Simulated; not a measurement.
# BGeH5 (singlet): correlated methods under varied settings at a displaced geometry (v2), part 2 of 2

Gaussian basis; the settings change from run to run. Earlier steps stand in the parts before.

### Step 6. BCCD(T) on RHF/cc-pVDZ

The input, in.yaml:

```yaml
crystal:
  periodic: [false, false, false]
  atoms:
    - {symbol: Ge, position_ang: [0.023435, 0.004243, 0.293317]}
    - {symbol: B, position_ang: [-0.141439, 0.019280, -1.752584]}
    - {symbol: H, position_ang: [-0.064819, 1.375644, 0.943475]}
    - {symbol: H, position_ang: [1.254495, -0.837646, 0.833290]}
    - {symbol: H, position_ang: [-1.320974, -0.856779, 0.730407]}
    - {symbol: H, position_ang: [0.048761, 0.943145, -2.463094]}
    - {symbol: H, position_ang: [-0.089314, -1.136970, -2.384868]}
basis:
  gaussian: {orbitals: cc-pVDZ}
magnetization: {spin_polarized: false}
correlation: {method: bccd_t, electrons: valence}
output: {forces: true}
```

Launch:

```bash
$ dft run in.yaml --threads 1 --pin off --events-out ev --progress --plain --max-ram 2393MiB
```

Standard output:

```text
Functional definition: HF
  name "HF"
  cite "Fock, Z. Phys. 61, 126 (1930) doi:10.1007/BF01340294"
  parent pbe
  exchange = exact_x
  correlation = 0
672 factors; integrals over basis functions are off by at most 1.0e-3 eV
mean field evaluation 1: about -57221.0587 eV, gradient 1.2e1 eV
mean field evaluation 2: about -57221.0800 eV, gradient 1.2e1 eV
mean field evaluation 4: about -57221.9622 eV, gradient 5.3e-1 eV
mean field evaluation 8: about -57221.9642 eV, gradient 2.8e-4 eV
mean field -57221.96420393 eV, -2102.8683980539 hartree, gradient 1.8e-6 eV, S^2 0.000000; 0 other end points of the search recorded, 0 dependent functions left out
10 core orbitals not correlated: weight in the atoms' cores, before any rotation towards them, 1.000 or more for the frozen orbitals, at most 0.000 for the correlated occupied ones
reference -57221.96420393 eV, -2102.8683980539 hartree; 11, 11 occupied and 45, 45 virtual orbitals, 672 factors
second order -5.67433445 eV of doubles, -0.00000000 eV of singles
cycle   1  -6.54994103 eV  change   -8.8e-1 eV  update   7.3e-2
cycle   2  -6.87231113 eV  change   -3.2e-1 eV  update   2.5e-2
cycle   3  -6.89082150 eV  change   -1.9e-2 eV  update   8.1e-3
cycle   4  -6.88725384 eV  change    3.6e-3 eV  update   3.1e-3
cycle   5  -6.88602754 eV  change    1.2e-3 eV  update   1.2e-3
cycle   6  -6.88543143 eV  change    6.0e-4 eV  update   4.4e-4
cycle   7  -6.88543152 eV  change   -9.1e-8 eV  update   1.5e-4
cycle   8  -6.88548020 eV  change   -4.9e-5 eV  update   4.5e-5
cycle   9  -6.88548253 eV  change   -2.3e-6 eV  update   1.5e-5
cycle  10  -6.88547857 eV  change    4.0e-6 eV  update   6.7e-6
cycle  11  -6.88547840 eV  change    1.7e-7 eV  update   3.3e-6
perturbative correction -0.18588880 eV, -0.0068312874 hartree
the calculation of the forces begins
mean field evaluation 16: about -57221.9339 eV, gradient 1.7e-1 eV
Total energy: -57229.03557112 eV, -2103.1282660053 hartree
Atom 0 at     0.023435     0.004243     0.293317 Å, force    -1.240141    -1.419492     0.607498 eV/Å
Atom 1 at    -0.141439     0.019280    -1.752584 Å, force     1.315363    -2.397072    -1.029235 eV/Å
Atom 2 at    -0.064819     1.375644     0.943475 Å, force     0.105320     0.242834     0.234663 eV/Å
Atom 3 at     1.254495    -0.837646     0.833290 Å, force    -0.485021     0.466275    -0.330135 eV/Å
Atom 4 at    -1.320974    -0.856779     0.730407 Å, force     1.119967     0.743299    -0.146051 eV/Å
Atom 5 at     0.048761     0.943145    -2.463094 Å, force    -0.361362     0.762352    -0.339249 eV/Å
Atom 6 at    -0.089314    -1.136970    -2.384868 Å, force    -0.454126     1.601806     1.002510 eV/Å
Dipole moment:     0.031725     0.085070    -0.057927 e Å
```

Wall time 7.5 s (1 thread of Arm Neoverse V2, shared host); peak memory 0.25 GiB.

From the report: correlation -7.0714 eV; largest double amplitude 0.03.

### Step 7. CISD/cc-pVDZ

in.yaml, as its differences from that of step 6:

```diff
@@ -12,4 +12,4 @@
   gaussian: {orbitals: cc-pVDZ}
-magnetization: {spin_polarized: false}
-correlation: {method: bccd_t, electrons: valence}
+correlation: {active_space: {ras: {orbitals: [6, 0, 45], electrons: 12, max_holes: 2, max_particles: 2}, fixed_orbitals: true}}
+scf: {lower_state_search: off}
 output: {forces: true}
```

Launched as before.

Standard output:

```text
Functional definition: HF
  name "HF"
  cite "Fock, Z. Phys. 61, 126 (1930) doi:10.1007/BF01340294"
  parent pbe
  exchange = exact_x
  correlation = 0
these checks for a lower state are left out or cut short: starts, cluster_reference, orbital_swaps, neighbouring_geometries, increment
672 factors; integrals over basis functions are off by at most 1.0e-3 eV
mean field evaluation 1: about -57221.0587 eV, gradient 1.2e1 eV
mean field evaluation 2: about -57221.0800 eV, gradient 1.2e1 eV
mean field evaluation 4: about -57221.9622 eV, gradient 5.3e-1 eV
mean field evaluation 8: about -57221.9642 eV, gradient 2.8e-4 eV
mean field -57221.96420393 eV, -2102.8683980539 hartree, gradient 1.8e-6 eV, S^2 0.000000; 0 other end points of the search recorded, 0 dependent functions left out
reference -57221.96420393 eV, -2102.8683980539 hartree; 21, 21 occupied and 45, 45 virtual orbitals, 672 factors
state -57227.75117659 eV, -2103.0810653768 hartree
the calculation of the forces begins
Total energy: -57227.75117659 eV, -2103.0810653768 hartree
Atom 0 at     0.023435     0.004243     0.293317 Å, force    -1.288904    -1.508643     0.713969 eV/Å
Atom 1 at    -0.141439     0.019280    -1.752584 Å, force     1.367558    -2.419060    -1.258625 eV/Å
Atom 2 at    -0.064819     1.375644     0.943475 Å, force     0.111042     0.263906     0.246752 eV/Å
Atom 3 at     1.254495    -0.837646     0.833290 Å, force    -0.494174     0.492751    -0.345091 eV/Å
Atom 4 at    -1.320974    -0.856779     0.730407 Å, force     1.158450     0.776764    -0.146839 eV/Å
Atom 5 at     0.048761     0.943145    -2.463094 Å, force    -0.386824     0.676786    -0.275949 eV/Å
Atom 6 at    -0.089314    -1.136970    -2.384868 Å, force    -0.467148     1.717496     1.065783 eV/Å
Dipole moment:     0.035341     0.094074    -0.070652 e Å
Checks for a lower state left out: starts, cluster_reference, orbital_swaps, neighbouring_geometries, increment
```

Wall time 4.3 s (1 thread of Arm Neoverse V2, shared host); peak memory 0.35 GiB.

From the report: 103,141 determinants.

### Step 8. CCSD on RHF/def2-SVP

in.yaml, as its differences from that of step 7:

```diff
@@ -11,5 +11,6 @@
 basis:
-  gaussian: {orbitals: cc-pVDZ}
-correlation: {active_space: {ras: {orbitals: [6, 0, 45], electrons: 12, max_holes: 2, max_particles: 2}, fixed_orbitals: true}}
-scf: {lower_state_search: off}
-output: {forces: true}
+  gaussian: {orbitals: def2-SVP}
+magnetization: {spin_polarized: false}
+correlation: {method: ccsd, electrons: outside_noble_gas}
+accuracy: high
+scf: {omitted_lower_state_checks: [cluster_reference]}
```

The command is unchanged.

Standard output:

```text
Functional definition: HF
  name "HF"
  cite "Fock, Z. Phys. 61, 126 (1930) doi:10.1007/BF01340294"
  parent pbe
  exchange = exact_x
  correlation = 0
these checks for a lower state are left out or cut short: cluster_reference
1540 factors; integrals over basis functions are off by at most 4.4e-9 eV
mean field evaluation 1: about -57214.2222 eV, gradient 1.3e1 eV
mean field evaluation 2: about -57214.2468 eV, gradient 1.3e1 eV
mean field evaluation 4: about -57215.1252 eV, gradient 2.0e0 eV
mean field evaluation 8: about -57215.1321 eV, gradient 3.3e-4 eV
mean field -57215.13207855 eV, -2102.6173220772 hartree, gradient 2.7e-8 eV, S^2 0.000000; 0 other end points of the search recorded, 0 dependent functions left out
15 core orbitals not correlated: weight in the atoms' cores, before any rotation towards them, 1.000 or more for the frozen orbitals, at most 0.000 for the correlated occupied ones
reference -57215.13207855 eV, -2102.6173220772 hartree; 6, 6 occupied and 50, 50 virtual orbitals, 1540 factors
second order -5.08582954 eV of doubles, -0.00000000 eV of singles
cycle   1  -5.96138250 eV  change   -8.8e-1 eV  update   6.9e-2
cycle   2  -6.27267603 eV  change   -3.1e-1 eV  update   2.4e-2
cycle   3  -6.28751994 eV  change   -1.5e-2 eV  update   6.9e-3
cycle   4  -6.28530139 eV  change    2.2e-3 eV  update   2.7e-3
cycle   5  -6.28466777 eV  change    6.3e-4 eV  update   1.1e-3
cycle   6  -6.28460837 eV  change    5.9e-5 eV  update   4.1e-4
cycle   7  -6.28463339 eV  change   -2.5e-5 eV  update   1.3e-4
cycle   8  -6.28466789 eV  change   -3.5e-5 eV  update   4.1e-5
cycle   9  -6.28466274 eV  change    5.2e-6 eV  update   1.4e-5
cycle  10  -6.28466013 eV  change    2.6e-6 eV  update   6.9e-6
cycle  11  -6.28466099 eV  change   -8.6e-7 eV  update   3.5e-6
cycle  12  -6.28466062 eV  change    3.7e-7 eV  update   1.2e-6
cycle  13  -6.28466075 eV  change   -1.3e-7 eV  update   3.9e-7
cycle  14  -6.28466046 eV  change    2.9e-7 eV  update   1.6e-7
cycle  15  -6.28466039 eV  change    6.4e-8 eV  update   6.6e-8
cycle  16  -6.28466038 eV  change    1.5e-8 eV  update   3.9e-8
cycle  17  -6.28466038 eV  change   -3.2e-9 eV  update   2.6e-8
cycle  18  -6.28466038 eV  change   9.6e-10 eV  update   2.1e-8
cycle  19  -6.28466019 eV  change    1.9e-7 eV  update   1.0e-7
cycle  20  -6.28466017 eV  change    2.7e-8 eV  update   3.2e-8
cycle  21  -6.28466017 eV  change   -2.7e-9 eV  update   1.0e-8
cycle  22  -6.28466017 eV  change   -3.2e-9 eV  update   3.7e-9
cycle  23  -6.28466017 eV  change  -7.8e-10 eV  update   1.2e-9
Total energy: -57221.41673872 eV, -2102.8482790787 hartree
Checks for a lower state left out: cluster_reference
```

It took 2.8 s on 1 thread of Arm Neoverse V2, shared host; peak memory 0.26 GiB.

From the report: correlation -6.2847 eV; T1 0.012; largest double amplitude 0.03.

### Step 9. HF/6-31G

in.yaml, as its differences from that of step 8:

```diff
@@ -11,6 +11,5 @@
 basis:
-  gaussian: {orbitals: def2-SVP}
+  gaussian: {orbitals: 6-31G}
 magnetization: {spin_polarized: false}
-correlation: {method: ccsd, electrons: outside_noble_gas}
-accuracy: high
-scf: {omitted_lower_state_checks: [cluster_reference]}
+hamiltonian: {xc: hf}
+output: {orbitals: {seedname: orbitals}}
```

Launched as before.

Standard output:

```text
Functional definition: HF
  name "HF"
  cite "Fock, Z. Phys. 61, 126 (1930) doi:10.1007/BF01340294"
  parent pbe
  exchange = exact_x
  correlation = 0
536 factors; integrals over basis functions are off by at most 4.4e-4 eV
mean field evaluation 1: about -57212.1805 eV, gradient 1.1e1 eV
mean field evaluation 2: about -57212.1795 eV, gradient 1.1e1 eV
mean field evaluation 4: about -57212.8642 eV, gradient 1.5e0 eV
mean field evaluation 8: about -57212.8686 eV, gradient 2.0e-4 eV
mean field -57212.86859350 eV, -2102.5341405361 hartree, gradient 1.5e-5 eV, S^2 0.000000; 0 other end points of the search recorded, 0 dependent functions left out
reference -57212.86859350 eV, -2102.5341405361 hartree; 21, 21 occupied and 27, 27 virtual orbitals, 536 factors
Total energy: -57212.86859350 eV, -2102.5341405361 hartree
```

It took 0.39 s on 1 thread of Arm Neoverse V2, shared host.

### Step 10. MP2 on RHF/cc-pVDZ

in.yaml, as its differences from that of step 9:

```diff
@@ -11,5 +11,5 @@
 basis:
-  gaussian: {orbitals: 6-31G}
+  gaussian: {orbitals: cc-pVDZ}
 magnetization: {spin_polarized: false}
-hamiltonian: {xc: hf}
-output: {orbitals: {seedname: orbitals}}
+correlation: {method: mp2, electrons: valence}
+scf: {lower_state_search: off}
```

Same command.

Standard output:

```text
Functional definition: HF
  name "HF"
  cite "Fock, Z. Phys. 61, 126 (1930) doi:10.1007/BF01340294"
  parent pbe
  exchange = exact_x
  correlation = 0
these checks for a lower state are left out or cut short: stability, starts, cluster_reference, orbital_swaps, neighbouring_geometries, increment
672 factors; integrals over basis functions are off by at most 1.0e-3 eV
mean field evaluation 1: about -57221.0587 eV, gradient 1.2e1 eV
mean field evaluation 2: about -57221.0800 eV, gradient 1.2e1 eV
mean field evaluation 4: about -57221.9622 eV, gradient 5.3e-1 eV
mean field evaluation 8: about -57221.9642 eV, gradient 2.8e-4 eV
mean field -57221.96420393 eV, -2102.8683980539 hartree, gradient 1.8e-6 eV, S^2 0.000000; 0 other end points of the search recorded, 0 dependent functions left out
10 core orbitals not correlated: weight in the atoms' cores, before any rotation towards them, 1.000 or more for the frozen orbitals, at most 0.000 for the correlated occupied ones
reference -57221.96420393 eV, -2102.8683980539 hartree; 11, 11 occupied and 45, 45 virtual orbitals, 672 factors
second order -5.67433445 eV of doubles, -0.00000000 eV of singles
Total energy: -57227.63853838 eV, -2103.0769259987 hartree
Checks for a lower state left out: stability, starts, cluster_reference, orbital_swaps, neighbouring_geometries, increment
```

It took 0.54 s on 1 thread of Arm Neoverse V2, shared host.

### Step 11. All runs side by side

Where basis and cores are those of an earlier RCCSDT(Q)/cc-pVDZ run (-57228.4632 eV), and the state is the same kind, the miss against it is given. † marks a result that the program doubts.

```
                                         level         correlated  functions  energy (eV)  from RCCSDT(Q) (meV)    time
MRCISD+Q(4,3)/STO-3G (beside a point charge) †                all         28  -56574.9983                         1.5 s
                   HF/cc-pVDZ (relativity set)                            66  -57687.8436                        0.57 s
                         MRCISD+Q(12,6)/STO-3G  outside noble gas         28  -56574.8851                         0.3 s
                CCSDT/STO-3G (on PBE orbitals)            valence         28  -56574.8643                         3.9 s
                        BCCD(T) on RHF/cc-pVDZ            valence         66  -57229.0356                         7.5 s
                                  CISD/cc-pVDZ  outside noble gas         66  -57227.7512                 712.0   4.3 s
                          CCSD on RHF/def2-SVP  outside noble gas         71  -57221.4167                         2.8 s
                                      HF/6-31G                            48  -57212.8686                        0.39 s
                            MP2 on RHF/cc-pVDZ            valence         66  -57227.6385                        0.54 s
```

### Step 12. Outcome

What follows sums up all 2 parts.

| quantity | value |
| --- | --- |
| runs | 9 |
| quickest | MRCISD+Q(12,6)/STO-3G, 0.3 s |
| slowest | BCCD(T) on RHF/cc-pVDZ, 7.5 s |

In words: Total energies in different bases, with other cores or another treatment of relativity can't be set against each other. BCCD(T) on RHF/cc-pVDZ took 25 times as long as MRCISD+Q(12,6)/STO-3G; the jobs differ in more than the method.
